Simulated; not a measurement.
# MoS2: P on a S site

Aim: put P on a S site into a supercell of MoS2 (P6_3/mmc host), relax it, and see where its spin, its levels and any extra charge sit.

Program: an electronic-structure code. Level of theory: DFT PBE, scalar-relativistic, plane waves, PAW. These are calculated values, not measurements.

**1. The structure to begin with**

Symmetry: P6_3/mmc, No. 194, hexagonal system. Conventional cell: a = 3.169 Å, b = 3.169 Å, c = 12.324 Å, α = 90.00°, β = 90.00°, γ = 120.00°. Around Mo (site symmetry -6m2) lie 6 S at 2.41 Å. S (site symmetry 3m) has 3 Mo at 2.41 Å in its first shell of neighbours.

As a file:

```xyz
54
Lattice="9.5070 0.0000 0.0000 -4.7535 8.2333 0.0000 0.0000 0.0000 12.3240" Properties=species:S:1:pos:R:3 pbc="T T T"
Mo    0.0000    1.8296    3.0810
Mo   -1.5845    4.5741    3.0810
Mo   -3.1690    7.3185    3.0810
Mo    3.1690    1.8296    3.0810
Mo    1.5845    4.5741    3.0810
Mo    0.0000    7.3185    3.0810
Mo    6.3380    1.8296    3.0810
Mo    4.7535    4.5741    3.0810
Mo    3.1690    7.3185    3.0810
Mo    1.5845    0.9148    9.2430
Mo    0.0000    3.6592    9.2430
Mo   -1.5845    6.4037    9.2430
Mo    4.7535    0.9148    9.2430
Mo    3.1690    3.6592    9.2430
Mo    1.5845    6.4037    9.2430
Mo    7.9225    0.9148    9.2430
Mo    6.3380    3.6592    9.2430
Mo    4.7535    6.4037    9.2430
S     0.0000    1.8296    7.6779
S    -1.5845    4.5741    7.6779
S    -3.1690    7.3185    7.6779
S     3.1690    1.8296    7.6779
S     1.5845    4.5741    7.6779
S     0.0000    7.3185    7.6779
S     6.3380    1.8296    7.6779
S     4.7535    4.5741    7.6779
S     3.1690    7.3185    7.6779
S     1.5845    0.9148    1.5159
S     0.0000    3.6592    1.5159
S    -1.5845    6.4037    1.5159
S     4.7535    0.9148    1.5159
S     3.1690    3.6592    1.5159
S     1.5845    6.4037    1.5159
S     7.9225    0.9148    1.5159
S     6.3380    3.6592    1.5159
S     4.7535    6.4037    1.5159
S     0.0000    1.8296   10.8081
S    -1.5845    4.5741   10.8081
S    -3.1690    7.3185   10.8081
S     3.1690    1.8296   10.8081
S     1.5845    4.5741   10.8081
S     0.0000    7.3185   10.8081
S     6.3380    1.8296   10.8081
S     4.7535    4.5741   10.8081
S     3.1690    7.3185   10.8081
S     1.5845    0.9148    4.6461
S     0.0000    3.6592    4.6461
S    -1.5845    6.4037    4.6461
S     4.7535    0.9148    4.6461
S     3.1690    3.6592    4.6461
S     1.5845    6.4037    4.6461
S     7.9225    0.9148    4.6461
S     6.3380    3.6592    4.6461
S     4.7535    6.4037    4.6461
```

The runs take a perfect supercell of 54 atoms; the defect goes to fractional position (0.111, 0.222, 0.623).

**2. The perfect supercell**

The input, input.yaml:

```yaml
crystal:
  lattice:
    - [9.507, 0.0, 0.0]
    - [-4.7535, 8.233304, 0.0]
    - [0.0, 0.0, 12.324]
  atoms:
    - { symbol: Mo, position: [0.111111, 0.222222, 0.25] }
    - { symbol: Mo, position: [0.111111, 0.555556, 0.25] }
    - { symbol: Mo, position: [0.111111, 0.888889, 0.25] }
    - { symbol: Mo, position: [0.444444, 0.222222, 0.25] }
    - { symbol: Mo, position: [0.444444, 0.555556, 0.25] }
    - { symbol: Mo, position: [0.444444, 0.888889, 0.25] }
    - { symbol: Mo, position: [0.777778, 0.222222, 0.25] }
    - { symbol: Mo, position: [0.777778, 0.555556, 0.25] }
    - { symbol: Mo, position: [0.777778, 0.888889, 0.25] }
    - { symbol: Mo, position: [0.222222, 0.111111, 0.75] }
    - { symbol: Mo, position: [0.222222, 0.444444, 0.75] }
    - { symbol: Mo, position: [0.222222, 0.777778, 0.75] }
    - { symbol: Mo, position: [0.555556, 0.111111, 0.75] }
    - { symbol: Mo, position: [0.555556, 0.444444, 0.75] }
    - { symbol: Mo, position: [0.555556, 0.777778, 0.75] }
    - { symbol: Mo, position: [0.888889, 0.111111, 0.75] }
    - { symbol: Mo, position: [0.888889, 0.444444, 0.75] }
    - { symbol: Mo, position: [0.888889, 0.777778, 0.75] }
    - { symbol: S, position: [0.111111, 0.222222, 0.623] }
    - { symbol: S, position: [0.111111, 0.555556, 0.623] }
    - { symbol: S, position: [0.111111, 0.888889, 0.623] }
    - { symbol: S, position: [0.444444, 0.222222, 0.623] }
    - { symbol: S, position: [0.444444, 0.555556, 0.623] }
    - { symbol: S, position: [0.444444, 0.888889, 0.623] }
    - { symbol: S, position: [0.777778, 0.222222, 0.623] }
    - { symbol: S, position: [0.777778, 0.555556, 0.623] }
    - { symbol: S, position: [0.777778, 0.888889, 0.623] }
    - { symbol: S, position: [0.222222, 0.111111, 0.123] }
    - { symbol: S, position: [0.222222, 0.444444, 0.123] }
    - { symbol: S, position: [0.222222, 0.777778, 0.123] }
    - { symbol: S, position: [0.555556, 0.111111, 0.123] }
    - { symbol: S, position: [0.555556, 0.444444, 0.123] }
    - { symbol: S, position: [0.555556, 0.777778, 0.123] }
    - { symbol: S, position: [0.888889, 0.111111, 0.123] }
    - { symbol: S, position: [0.888889, 0.444444, 0.123] }
    - { symbol: S, position: [0.888889, 0.777778, 0.123] }
    - { symbol: S, position: [0.111111, 0.222222, 0.877] }
    - { symbol: S, position: [0.111111, 0.555556, 0.877] }
    - { symbol: S, position: [0.111111, 0.888889, 0.877] }
    - { symbol: S, position: [0.444444, 0.222222, 0.877] }
    - { symbol: S, position: [0.444444, 0.555556, 0.877] }
    - { symbol: S, position: [0.444444, 0.888889, 0.877] }
    - { symbol: S, position: [0.777778, 0.222222, 0.877] }
    - { symbol: S, position: [0.777778, 0.555556, 0.877] }
    - { symbol: S, position: [0.777778, 0.888889, 0.877] }
    - { symbol: S, position: [0.222222, 0.111111, 0.377] }
    - { symbol: S, position: [0.222222, 0.444444, 0.377] }
    - { symbol: S, position: [0.222222, 0.777778, 0.377] }
    - { symbol: S, position: [0.555556, 0.111111, 0.377] }
    - { symbol: S, position: [0.555556, 0.444444, 0.377] }
    - { symbol: S, position: [0.555556, 0.777778, 0.377] }
    - { symbol: S, position: [0.888889, 0.111111, 0.377] }
    - { symbol: S, position: [0.888889, 0.444444, 0.377] }
    - { symbol: S, position: [0.888889, 0.777778, 0.377] }
basis:
  ecutwfc: 420
  fft_grid_basis: typed
kpoints:
  mp_grid: { grid: [3, 3, 1] }
hamiltonian:
  xc: pbe
  pseudopotentials: { kind: paw }
scf:
  occupations: { method: gaussian, width: 0.05 }
output:
  forces: true
  stress: false
  eigenvalues: true
  bader: false
  write_density: true
  volumetric_format: npy
```

Started as:

```console
dft run input.yaml --threads 8 --pin off --max-ram 16384MiB --backend cpu --events-out ev --progress --plain --runs-dir out
```

What it wrote, shortened:

```text
Warning: the atoms were moved onto the symmetric positions of the space group found under crystal.symmetry.tolerance 1.0e-5 (fractional; no operation is sought that the atoms, as they stand in a round, miss by more than twice it, and no atom is moved by as much as it), and the run uses [...]
Warning: RAYON_NUM_THREADS=8 ignored (pool sized by the plan → 8); use --threads N
[...]
Pseudopotentials: kind: paw
Pseudopotential: Mo, paw, valence charge 14, recommended cutoff 420 eV (normal), Mo.paw
Pseudopotential: S, paw, valence charge 6, recommended cutoff 420 eV (normal), S.paw
Functional definition: PBE
[...]
Crystal: 54 atoms, lattice volume = 964.649 Å³
Basis set: ecut = 420 eV, 18809 PW (Γ), exchange–correlation on 128×128×180 points (8 copies of the dense FFT grid, shifted against one another)
[...]
k-points: 3 of 9
[...]
SCF iter   1: F=—  HF=-121729.477566 eV  |F-HF|=—  |Δ(HF+E_count)|=         —  Δρ=5.46e-3  dr2=7.09e-2  ethr=1.77e-3  ⟨swp⟩=6.0  Hψ=3343  notcnv=0
[...]
SCF iter   8: F=-121729.605766 eV  HF=-121729.605766 eV  |F-HF|=1.37e-8  |Δ(HF+E_count)|=   8.44e-8  Δρ=7.85e-7  dr2=2.01e-8  ethr=2.14e-11  ⟨swp⟩=8.0  Hψ=3144  notcnv=0
[...]
SCF converged after 8 iterations
Free energy (F): -121729.605766 eV
[...]
E sigma→0 (E₀):  -121729.605766 eV
Fermi energy:    11.375984 eV
[...]
--- Forces (eV/Å), atoms counted from 1 ---
  atom   1  Mo    -0.00000000    -0.00000000    -0.00000000
  atom   2  Mo     0.00000000    -0.00000000    -0.00000000
  atom   3  Mo     0.00000000    -0.00000000     0.00000000
  atom   4  Mo    -0.00000000    -0.00000000    -0.00000000
  atom   5  Mo    -0.00000000    -0.00000000    -0.00000000
  atom   6  Mo    -0.00000000    -0.00000000     0.00000000
  atom   7  Mo     0.00000000    -0.00000000     0.00000000
  atom   8  Mo     0.00000000    -0.00000000     0.00000000
[...]
--- Band table (eV) ---
[...]
```

Run time: 8.6 s. Hardware: 8 threads of Intel Xeon Platinum 8375C at 2.90GHz (Ice Lake), shared host; peak memory 3.9 GiB.

**3. Relaxing the defect cell**


input.yaml: that of step 2 with these lines changed.

```diff
@@ -15,4 +15,4 @@
     - { symbol: Mo, position: [0.777778, 0.888889, 0.25] }
-    - { symbol: Mo, position: [0.222222, 0.111111, 0.75] }
-    - { symbol: Mo, position: [0.222222, 0.444444, 0.75] }
+    - { symbol: Mo, position: [0.2182541839, 0.1069012857, 0.7492601822], spin: 0.5 }
+    - { symbol: Mo, position: [0.2270722144, 0.4439866782, 0.7462447162], spin: 0.5 }
     - { symbol: Mo, position: [0.222222, 0.777778, 0.75] }
@@ -21,14 +21,14 @@
     - { symbol: Mo, position: [0.555556, 0.777778, 0.75] }
-    - { symbol: Mo, position: [0.888889, 0.111111, 0.75] }
+    - { symbol: Mo, position: [0.8810993705, 0.1074524209, 0.7452667192], spin: 0.5 }
     - { symbol: Mo, position: [0.888889, 0.444444, 0.75] }
     - { symbol: Mo, position: [0.888889, 0.777778, 0.75] }
-    - { symbol: S, position: [0.111111, 0.222222, 0.623] }
-    - { symbol: S, position: [0.111111, 0.555556, 0.623] }
-    - { symbol: S, position: [0.111111, 0.888889, 0.623] }
-    - { symbol: S, position: [0.444444, 0.222222, 0.623] }
-    - { symbol: S, position: [0.444444, 0.555556, 0.623] }
+    - { symbol: P, position: [0.1106057189, 0.2257743063, 0.6260581655], spin: 0.5 }
+    - { symbol: S, position: [0.1185444152, 0.5609684168, 0.6226609458] }
+    - { symbol: S, position: [0.1086951523, 0.8910415307, 0.6224892473] }
+    - { symbol: S, position: [0.442001171, 0.222980818, 0.6210391785] }
+    - { symbol: S, position: [0.4475617418, 0.5551510782, 0.6208868266] }
     - { symbol: S, position: [0.444444, 0.888889, 0.623] }
-    - { symbol: S, position: [0.777778, 0.222222, 0.623] }
+    - { symbol: S, position: [0.7761323206, 0.2166729286, 0.6168054041] }
     - { symbol: S, position: [0.777778, 0.555556, 0.623] }
-    - { symbol: S, position: [0.777778, 0.888889, 0.623] }
+    - { symbol: S, position: [0.7818369263, 0.8933940189, 0.6201180594] }
     - { symbol: S, position: [0.222222, 0.111111, 0.123] }
@@ -42,3 +42,3 @@
     - { symbol: S, position: [0.888889, 0.777778, 0.123] }
-    - { symbol: S, position: [0.111111, 0.222222, 0.877] }
+    - { symbol: S, position: [0.1091859096, 0.216309727, 0.8789395141] }
     - { symbol: S, position: [0.111111, 0.555556, 0.877] }
@@ -60,2 +60,4 @@
     - { symbol: S, position: [0.888889, 0.777778, 0.377] }
+magnetization:
+  spin_polarized: true
 basis:
@@ -73,5 +75,10 @@
   stress: false
-  eigenvalues: true
+  eigenvalues: false
   bader: false
-  write_density: true
+  write_density: false
   volumetric_format: npy
+  populations: true
+relax:
+  adjacent_minimum: "off"
+  max_steps: 30
+  f_tol: 0.05
```

Started as:

```console
dft run input.yaml --threads 8 --pin off --max-ram 16384MiB --backend cpu --events-out ev --progress --plain --runs-dir out
```

What it wrote:

```text
settings of this run that can trade accuracy for cost: output.eigenvalues: false. Do not mix this run's numbers with those of runs without the same settings; the input reference describes each key
Warning: RAYON_NUM_THREADS=8 ignored (pool sized by the plan → 8); use --threads N
Engine: dft, x86_64-unknown-linux-gnu
Pseudopotentials: kind: paw
Pseudopotential: Mo, paw, valence charge 14, recommended cutoff 420 eV (normal), Mo.paw
Pseudopotential: P, paw, valence charge 5, recommended cutoff 420 eV (normal), P.paw
Pseudopotential: S, paw, valence charge 6, recommended cutoff 420 eV (normal), S.paw
Functional definition: PBE
  parameter kappa = 0.804
  parameter beta = 0.06672455060314922
  exchange = pbe_x(kappa = kappa, mu = beta*pi^2/3)
  correlation = pbe_c(beta = beta)
Crystal: 54 atoms, lattice volume = 964.649 Å³
Basis set: ecut = 420 eV, 18809 PW (Γ), exchange–correlation on 128×128×180 points (8 copies of the dense FFT grid, shifted against one another)
Bands: 289, of which v1, the nominal top of the filled ones, is band 234 counted from 1 (233 counted from 0)
Symmetry: 1 space group operations
Space group: P1 (ITA 1), of the structure as read, at distance tolerance 9.9e-5 Å
Magnetic group: BNS 1.1 (UNI 1), of the structure as read, at distance tolerance 9.9e-5 Å
k-points: 5 of 9 (time reversal used)
Non-local potential: Mo, projectors of the file, l = 0: 3, l = 1: 2, l = 2: 2, l = 3: 1
Non-local potential: P, projectors of the file, l = 0: 2, l = 1: 2, l = 2: 2
Non-local potential: S, projectors of the file, l = 0: 2, l = 1: 2, l = 2: 2
PAW form: soft (Blöchl's): semilocal exchange-correlation on the pseudo side does not see the compensation charge
PAW one-centre angular grid: Mo, 590 points (default); XC on 64 Gauss nodes
PAW one-centre angular grid: P, 110 points (default); XC on 64 Gauss nodes
PAW one-centre angular grid: S, 110 points (default); XC on 64 Gauss nodes
Starting moments: Σ|m| = 2 μB on 4 of 54 sites
Initial wavefunctions: pseudopotential atomic-orbital guess
Functional: x = pbe(κ = 0.804, μ = 0.2195149727645171), c = pbe(β = 0.06672455060314922)
SCF iter   1: F=—  HF=-121605.430760 eV  |F-HF|=—  |Δ(HF+E_count)|=         —  Δρ=4.43e-2 (↑4.43e-2 ↓4.34e-2)  dr2=1.15e2  dr2_m=7.55e-2  M=0.728 μB ∫|m|=1.290 μB  β_m=0.30  ethr=3.10e-3  ⟨swp⟩=6.3  Hψ=11534  notcnv=0
Mixer restart at iter 1: flushing history
preconditioner: auto → Resta (q_TF=auto, 2.418 Å⁻¹)  ε∞=7.4  [insulator: Δε(μ)=0.124 eV  Ē_g=8.519 eV  σ=0.050 eV  W_gap=0.61  n_scr=224 (ndim 8)  ℏωp=21.5 eV  f_vac=0.001  D(μ)=3.96/eV (n_scr^D=8)  ε∞_Penn≈7.4]
spin=Collinear: Resta preconditioning applied to the charge; magnetization (m = ρ↑ − ρ↓) channel mixes plain (no charge-response kernel on spin).
SCF iter   2: F=—  HF=-121585.762331 eV  |F-HF|=—  |Δ(HF+E_count)|=    1.97e1  Δρ=2.14e-2 (↑2.14e-2 ↓2.06e-2)  dr2=1.88e1  dr2_m=4.31e-2  M=0.770 μB ∫|m|=1.207 μB  β_m=0.39  ethr=3.10e-3  ⟨swp⟩=3.0  Hψ=5547  notcnv=0  defer=488
preconditioner: auto → Kerker (q_TF=auto, 2.418 Å⁻¹)  [metal: Δε(μ)=0.085 eV  Ē_g=7.979 eV  σ=0.050 eV  W_gap=0.49  n_scr=224 (ndim 8)  ℏωp=21.5 eV  f_vac=0.002  D(μ)=3.12/eV (n_scr^D=8)]
spin=Collinear: Kerker preconditioning applied to the charge; magnetization (m = ρ↑ − ρ↓) channel mixes plain (no charge-response kernel on spin).
SCF iter   3: F=—  HF=-121582.417994 eV  |F-HF|=—  |Δ(HF+E_count)|=    3.34e0  Δρ=1.00e-2 (↑1.00e-2 ↓9.72e-3)  dr2=6.75e0  dr2_m=1.64e-2  M=0.721 μB ∫|m|=1.049 μB  β_m=0.69  ethr=3.10e-3  ⟨swp⟩=2.0  Hψ=4339  notcnv=0  defer=488
SCF iter   4: F=—  HF=-121581.546370 eV  |F-HF|=—  |Δ(HF+E_count)|=   8.72e-1  Δρ=3.89e-3 (↑3.80e-3 ↓3.89e-3)  dr2=1.21e0  dr2_m=3.94e-3  M=0.511 μB ∫|m|=0.714 μB  β_m=0.83  ethr=1.44e-3  ⟨swp⟩=2.0  Hψ=3826  notcnv=0  defer=488
SCF iter   5: F=—  HF=-121581.345638 eV  |F-HF|=—  |Δ(HF+E_count)|=   2.01e-1  Δρ=1.97e-3 (↑1.97e-3 ↓1.96e-3)  dr2=4.35e-1  dr2_m=5.37e-4  M=0.410 μB ∫|m|=0.512 μB  β_m=0.76  ethr=2.60e-4  ⟨swp⟩=2.6  Hψ=4328  notcnv=0  defer=488
[... 127 lines left out ...]
    - { symbol: S, position: [0.7782050627856365, 0.8892454547867435, 0.6223886255007463] }
    - { symbol: S, position: [0.2223003864647038, 0.11097621853069949, 0.1240481859534406] }
    - { symbol: S, position: [0.22229759698784382, 0.44454147932146243, 0.1240527439483945] }
    - { symbol: S, position: [0.2221797328819473, 0.7776929276832243, 0.1241890977220218] }
    - { symbol: S, position: [0.5555827135241153, 0.11109565227323774, 0.12418830997022613] }
    - { symbol: S, position: [0.555479027585019, 0.44434597106985574, 0.12418508203687294] }
    - { symbol: S, position: [0.555581811212948, 0.7776986858396884, 0.12418716837173512] }
    - { symbol: S, position: [0.8887324810519835, 0.11097522120501076, 0.1240574043233721] }
    - { symbol: S, position: [0.8889238206397078, 0.44433769639354753, 0.12419500222810707] }
    - { symbol: S, position: [0.8889229349459074, 0.7777946156689591, 0.12419308647249307] }
    - { symbol: S, position: [0.11107766080573635, 0.2221523747762997, 0.8749472625285228] }
    - { symbol: S, position: [0.10976509025985384, 0.5551585570100002, 0.8750291924980483] }
    - { symbol: S, position: [0.10975157064359947, 0.8878138605678575, 0.8750240854713296] }
    - { symbol: S, position: [0.44539057031939683, 0.22345366372304346, 0.8750287369558906] }
    - { symbol: S, position: [0.4453753195836948, 0.5551374051502709, 0.875017956545356] }
    - { symbol: S, position: [0.44439895322354933, 0.8888054147419933, 0.8751082806642688] }
    - { symbol: S, position: [0.7780493084536814, 0.22344175616864984, 0.8750304271940129] }
    - { symbol: S, position: [0.7777212373292062, 0.5554685345683714, 0.8748832128989366] }
    - { symbol: S, position: [0.7780459087250817, 0.8878017562509778, 0.8750403167275197] }
    - { symbol: S, position: [0.22186259170522243, 0.1114205224323247, 0.3774732720945341] }
    - { symbol: S, position: [0.22186110560690644, 0.4436573244156994, 0.377478486064881] }
    - { symbol: S, position: [0.22228260104871592, 0.7777495834217157, 0.3772669176594027] }
    - { symbol: S, position: [0.5555184299609724, 0.11099015502841242, 0.377269547259601] }
    - { symbol: S, position: [0.5555233772990689, 0.44436657049530787, 0.37721778553500973] }
    - { symbol: S, position: [0.5555233076092939, 0.7777459196398625, 0.3772668486502998] }
    - { symbol: S, position: [0.8896357012446282, 0.11142308518603099, 0.37749062279711576] }
    - { symbol: S, position: [0.8889045688656988, 0.4443721313107419, 0.3772281003559622] }
    - { symbol: S, position: [0.8889063604842466, 0.7777456690461585, 0.37722333023551985] }
--- Löwdin populations: 54 sites ---
  site symbol       q [e]    m [muB]
     0     Mo     13.6779    -0.0000
     1     Mo     13.6774     0.0000
     2     Mo     13.6774     0.0000
     3     Mo     13.6774     0.0000
     4     Mo     13.6774     0.0000
     5     Mo     13.6772     0.0000
     6     Mo     13.6774     0.0000
     7     Mo     13.6771     0.0000
     8     Mo     13.6774     0.0000
     9     Mo     13.7166     0.0000
    10     Mo     13.7166     0.0000
    11     Mo     13.6797     0.0000
    12     Mo     13.6797     0.0000
    13     Mo     13.6760     0.0000
    14     Mo     13.6797     0.0000
    15     Mo     13.7166     0.0000
    16     Mo     13.6760     0.0000
    17     Mo     13.6760     0.0000
    18      P      5.0694     0.0000
    19      S      6.0627     0.0000
    20      S      6.0627     0.0000
    21      S      6.0627     0.0000
    22      S      6.0627     0.0000
    23      S      6.0674     0.0000
    24      S      6.0627     0.0000
    25      S      6.0608     0.0000
    26      S      6.0627     0.0000
    27      S      6.0519     0.0000
    28      S      6.0519     0.0000
    29      S      6.0521     0.0000
    30      S      6.0522     0.0000
    31      S      6.0518     0.0000
    32      S      6.0522     0.0000
    33      S      6.0519     0.0000
    34      S      6.0518     0.0000
    35      S      6.0518     0.0000
    36      S      6.0614    -0.0000
    37      S      6.0729     0.0000
    38      S      6.0730     0.0000
    39      S      6.0730     0.0000
    40      S      6.0730     0.0000
    41      S      6.0660    -0.0000
    42      S      6.0730     0.0000
    43      S      6.0597     0.0000
    44      S      6.0730     0.0000
    45      S      6.0429     0.0000
    46      S      6.0429     0.0000
    47      S      6.0509     0.0000
    48      S      6.0509     0.0000
    49      S      6.0500     0.0000
    50      S      6.0509     0.0000
    51      S      6.0429     0.0000
    52      S      6.0500     0.0000
    53      S      6.0500     0.0000
  spilling = 0.007684 (of n_electrons = 467.000000)
settings of this run that can trade accuracy for cost: output.eigenvalues: false. Do not mix this run's numbers with those of runs without the same settings; the input reference describes each key
```

Run time: 5.7 min. Hardware: 8 threads of Intel Xeon Platinum 8375C at 2.90GHz (Ice Lake), shared host; peak memory 9.1 GiB.

```tsv
step	energy from step 1 (eV)	largest force component (eV/Å)
1	0.000	1.528
2	-0.209	0.768
3	-0.289	0.264
4	-0.370	0.062
5	-0.373	0.017
```

(Continued in part 2 of 3.)
